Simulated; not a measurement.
# Zr2Cd: single points about a listed cell, part 2 of 2

A set of self-consistent runs on Zr2Cd under further strains and shifts, swapped elements, distortions that keep the symmetry, to map its energy surface near the listed cell.

DFT PBE, scalar-relativistic, plane waves, PAW.

### Step 5. Substitution of an element, cell strained: Zr → Ti

The input, input.yaml:

```yaml
crystal:
  lattice:
    - [0.0, 2.1769006217, 7.0605109432]
    - [2.1684744961, 0.0, 7.0605109432]
    - [2.1684744961, 2.1769006217, 0.0]
  atoms:
    - { symbol: Ti, position: [0.1557167281, 0.1557167281, 0.8442832719] }
    - { symbol: Ti, position: [0.8442832719, 0.8442832719, 0.1557167281] }
    - { symbol: Cd, position: [0.5, 0.5, 0.5] }
basis:
  ecutwfc: 420
kpoints:
  mp_grid: { grid: [14, 14, 14] }
hamiltonian:
  xc: pbe
scf:
  occupations: { method: gaussian, width: 0.1 }
output:
  forces: true
  stress: true
  eigenvalues: true
  populations: true
```

Started as:

```sh
$ dft run input.yaml --threads 1 --pin off --max-ram 1331MiB --backend cpu --events-out ev --progress --plain --runs-dir out
```

The log of the run:

```text
Warning: RAYON_NUM_THREADS=1 ignored (pool sized by the plan → 1); use --threads N
basis.fft_grid_basis auto: the FFT boxes are laid along the combinations [[1, -1, 0], [0, 1, 0], [0, 0, 1]] of the cell's own vectors, 3.073, 7.386 and 3.073 Å long. The dense box has 24×50×24 points. Along the cell's own vectors, as sized, it would have 50×50×24, 2.08 times as many. basis.fft_grid_basis: typed keeps the cell's own vectors: state it where this run's energies or levels are differenced outside the engine with another run's, or held beside a run that keeps those vectors.
Engine: dft, aarch64-unknown-linux-gnu
Pseudopotentials: kind: paw
Pseudopotential: Ti, paw, valence charge 12, recommended cutoff 420 eV (normal), Ti.paw
Pseudopotential: Cd, paw, valence charge 20, recommended cutoff 420 eV (normal), Cd.paw
Functional definition: PBE
  parameter kappa = 0.804
  parameter beta = 0.06672455060314922
  exchange = pbe_x(kappa = kappa, mu = beta*pi^2/3)
  correlation = pbe_c(beta = beta)
Crystal: 3 atoms, lattice volume = 66.659 Å³
Basis set: ecut = 420 eV, 1315 PW (Γ), FFT grids on a1−a2, a2, a3, exchange–correlation on 48×100×48 points (8 copies of the dense FFT grid, shifted against one another)
Bands: 27, of which v1, the nominal top of the filled ones, is band 22 counted from 1 (21 counted from 0)
Symmetry: 8 space group operations
Space group: Fmmm (ITA 69), of the structure as read, at distance tolerance 4.1e-5 Å
k-points: 428 of 2744
Non-local potential: Ti, projectors of the file, l = 0: 3, l = 1: 2, l = 2: 3, l = 3: 1
Non-local potential: Cd, projectors of the file, l = 0: 3, l = 1: 2, l = 2: 2, l = 3: 1
PAW form: soft (Blöchl's): semilocal exchange-correlation on the pseudo side does not see the compensation charge
PAW one-centre angular grid: Ti, 590 points (default); XC on 64 Gauss nodes
PAW one-centre angular grid: Cd, 590 points (default); XC on 64 Gauss nodes
Initial density: superposition of atomic densities (neutral atoms: chi_scale 0, normalization atom), corrected by the library's trained network
Initial wavefunctions: pseudopotential atomic-orbital guess
Functional: x = pbe(κ = 0.804, μ = 0.2195149727645171), c = pbe(β = 0.06672455060314922)
SCF iter   1: F=—  HF=-13252.874628 eV  |F-HF|=—  |Δ(HF+E_count)|=         —  Δρ=3.50e-3  dr2=9.47e-3  ethr=1.77e-3  ⟨swp⟩=3.7  Hψ=38369  notcnv=0
preconditioner: auto → Kerker (q_TF=auto, 2.546 Å⁻¹)  [metal: Δε(μ)=0.007 eV  Ē_g=6.044 eV  σ=0.100 eV  W_gap=0.04  n_scr=20 (ndim 8)  ℏωp=20.3 eV  f_vac=0.000  D(μ)=5.44/eV (n_scr^D=60)]
SCF iter   2: F=—  HF=-13252.874239 eV  |F-HF|=—  |Δ(HF+E_count)|=   3.89e-4  Δρ=1.58e-3  dr2=1.87e-3  ethr=2.15e-5  ⟨swp⟩=2.0  Hψ=16226  notcnv=0
SCF iter   3: F=—  HF=-13252.874104 eV  |F-HF|=—  |Δ(HF+E_count)|=   1.35e-4  Δρ=4.81e-4  dr2=2.05e-4  ethr=4.25e-6  ⟨swp⟩=1.9  Hψ=13145  notcnv=0
SCF iter   4: F=—  HF=-13252.874083 eV  |F-HF|=—  |Δ(HF+E_count)|=   2.07e-5  Δρ=1.11e-4  dr2=1.05e-5  ethr=4.65e-7  ⟨swp⟩=2.0  Hψ=13526  notcnv=0
SCF iter   5: F=—  HF=-13252.874118 eV  |F-HF|=—  |Δ(HF+E_count)|=   3.51e-5  Δρ=2.76e-5  dr2=8.41e-7  ethr=2.38e-8  ⟨swp⟩=2.0  Hψ=13810  notcnv=0
SCF iter   6: F=—  HF=-13252.874118 eV  |F-HF|=—  |Δ(HF+E_count)|=   4.70e-8  Δρ=1.02e-5  dr2=1.08e-7  ethr=2.27e-10  ⟨swp⟩=5.5  Hψ=44475  notcnv=0
SCF iter   7: F=-13252.874118 eV  HF=-13252.874118 eV  |F-HF|=5.65e-9  |Δ(HF+E_count)|=   1.46e-8  Δρ=3.32e-6  dr2=9.05e-9  ethr=2.27e-10  ⟨swp⟩=3.5  Hψ=32684  notcnv=0
SCF 1 converged in 7 iterations: F = -13252.874118 eV  dr2 = 9.05e-9
SCF converged after 7 iterations
Free energy (F): -13252.874118 eV
Harris-Foulkes:  -13252.874118 eV  (|F-HF|=5.65e-9)
Internal energy: -13252.846182 eV  (E = F + TS)
E sigma→0 (E₀):  -13252.860150 eV
Entropy (-TS):   -0.027936 eV (-9.312 meV/atom)
Fermi energy:    11.069951 eV
--- Per-component energies (eV) ---
  E_band       = -827.885723
  E_kinetic    = 1037.927818
  E_local      = -5567.010672  (includes V_loc(G=0)·N_el)
  E_nonlocal   = 48.727575
  E_hartree    = 2494.735347
  E_xc         = -368.109867
  E_vxc        = -460.729875  (∫ρ·V_xc dr)
  E_paw        = -6175.093355  (= ΣΔE_a)
  E_vpaw       = -876.270249  (= ΣTr[D̂ρ^β])
  E_aug_tail   = 0.000243  (compensation charges beyond the density's cutoff)
  E_ewald      = -4724.023272
  E_smearing   = -0.027936  (= −TS)
  E_closure    = -0.000000  (closes the sum)
  Σ components = -13252.874118   (vs F -13252.874118, Δ=0.00e0)
--- Forces (eV/Å), atoms counted from 1 ---
  atom   1  Ti     0.00000000    -0.00000000     1.19806109
  atom   2  Ti    -0.00000000     0.00000000    -1.19806109
  atom   3  Cd     0.00000000    -0.00000000     0.00000000
  max |Σ_I F_I| component: 2.22e-16 eV/Å
--- Stress (GPa, compression-positive) ---
      -11.135329      -0.000000      -0.000000
       -0.000000     -11.283374      -0.000000
       -0.000000      -0.000000     -14.126807
  P = ⅓ Tr σ = -12.1818 GPa (-121.818 kbar)
--- Band table (eV; the first three rows and the last of 428) ---
  k-point 0: bands = ["-91.3293", "-52.3656", "-52.3646", "-52.3447", "-46.1548", "-46.1459", "-22.4714", "-22.4015", "-22.2468", "-22.2465", "-22.2316", "-22.2315", "2.1185", "2.4174", "2.9961", "3.0004", "3.2036", "4.1657", "7.8342", "8.3825", "10.3759", "10.8154", "11.4691", "11.5504", "12.4607", "12.4682", "12.8459"]
  k-point 1: bands = ["-91.3292", "-52.3664", "-52.3648", "-52.3446", "-46.1537", "-46.1450", "-22.4695", "-22.4015", "-22.2563", "-22.2456", "-22.2417", "-22.2309", "2.1439", "2.4448", "2.9659", "3.0008", "3.1854", "4.2483", "7.8770", "8.4913", "10.4164", "10.8493", "11.4323", "11.5371", "12.4686", "12.4859", "12.8456"]
  k-point 2: bands = ["-91.3291", "-52.3696", "-52.3647", "-52.3444", "-46.1506", "-46.1426", "-22.4642", "-22.4019", "-22.2829", "-22.2700", "-22.2427", "-22.2291", "2.2013", "2.5314", "2.8784", "3.0076", "3.1349", "4.5008", "8.0181", "8.7833", "10.5278", "10.9439", "11.3115", "11.5065", "12.4836", "12.5414", "12.8224"]
  k-point 427: bands = ["-91.3293", "-52.3656", "-52.3646", "-52.3447", "-46.1547", "-46.1461", "-22.4686", "-22.4042", "-22.2468", "-22.2465", "-22.2316", "-22.2316", "2.1184", "2.4161", "2.9962", "3.0005", "3.2036", "4.4226", "6.4492", "9.8718", "10.4133", "10.7751", "11.3530", "11.9510", "12.2957", "12.3064", "13.0594"]
--- Löwdin populations: 3 sites ---
  site symbol       q [e]
     0     Ti     11.9398
     1     Ti     11.9398
     2     Cd     19.2061
  spilling = 0.020780 (of n_electrons = 44.000000)
```

It took 54 s on 1 thread of an Arm CPU, shared host; peak memory 0.74 GiB.

By site:

| atom | Löwdin electrons |
| --- | --- |
| Ti1 | 11.94 |
| Ti2 | 11.94 |
| Cd3 | 19.21 |

The Löwdin counts miss 0.91 of the 44 electrons, which the atomic orbitals do not span, so they are no charges.

### Step 6. Summary of results

This closing draws on all 2 parts.

| step | case | energy (meV/atom) | pressure (GPa) | largest force (eV/Å) | gap on the mesh (eV) |
| --- | --- | --- | --- | --- | --- |
| 2 | a distortion that keeps the symmetry | +0.0 | -4.8 | 0.87 | 0.00 |
| 3 | a distortion of lower symmetry | +191.7* | 0.9 | 2.64 | 0.00 |
| 5 | substitution of an element, cell strained: Zr → Ti | n/a | -12.2 | 1.20 | 0.00 |

Energies are counted from step 2, with the smearing taken to zero; a star marks another k mesh, which can shift energies by itself, so starred rows don't rank against the others. Other atoms or functionals have another zero of energy (n/a). A gap of 0.00 means none on the mesh at this level.

Among the distorted cells of the listed formula and level the largest force, 2.64 eV/Å, acts on Zr2 in step 3. The distorted cells of the listed formula and level show no gap on the mesh.
